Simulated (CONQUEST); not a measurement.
A run of CONQUEST 1.3:

Conquest_input

```
IO.Title BIr
IO.Coordinates coords.dat
IO.FractionalAtomicCoords T
IO.Iprint 2
IO.Iprint_init 1
General.NumberOfSpecies 2
General.PseudopotentialType hamann
AtomMove.TypeOfRun static
AtomMove.FullStress T
Grid.GridCutoff 100
DM.SolutionMethod diagon
Diag.MPMesh T
Diag.GammaCentred T
Diag.MPMeshX 8
Diag.MPMeshY 7
Diag.MPMeshZ 4
Diag.kT 0.00734986
minE.SCTolerance 1e-6
Diag.SmearingType 1
Diag.MPOrder 1
SC.MaxIters 100
IO.AtomChargeOutput T
IO.DumpChargeDensity T
IO.DumpTotPot T
%block ChemicalSpeciesLabel
1 192.220 Ir
2 10.810 B
%endblock
```

coords.dat

```
    5.1078773883     0.0000000000     0.0000000000
    0.0000000000     5.7487511108     0.0000000000
    0.0000000000     0.0000000000     9.9571290041
4
  0.0186170000   0.0378550000   0.6722020000 1 T T T
  0.0186170000   0.5378550000   0.1722020000 1 T T T
  0.5260520000   0.0130455000   0.9896675000 2 T T T
  0.5260520000   0.5130455000   0.4896675000 2 T T T
```

Potentials or basis: PseudoDojo NC LDA, DZP, grid cutoff 100 Ha.

Command:

```bash
$ Conquest
```

Hardware: 1 thread of Intel(R) Xeon(R) 6975P-C (Granite Rapids), on a shared host.

Question: Estimate the wall time of this run.

Answer: It took 59 s on 1 thread of Intel(R) Xeon(R) 6975P-C (Granite Rapids), with other jobs on the host, peak memory 0.6 GiB. Counts: scf iterations 7, k points 114, basis 64.
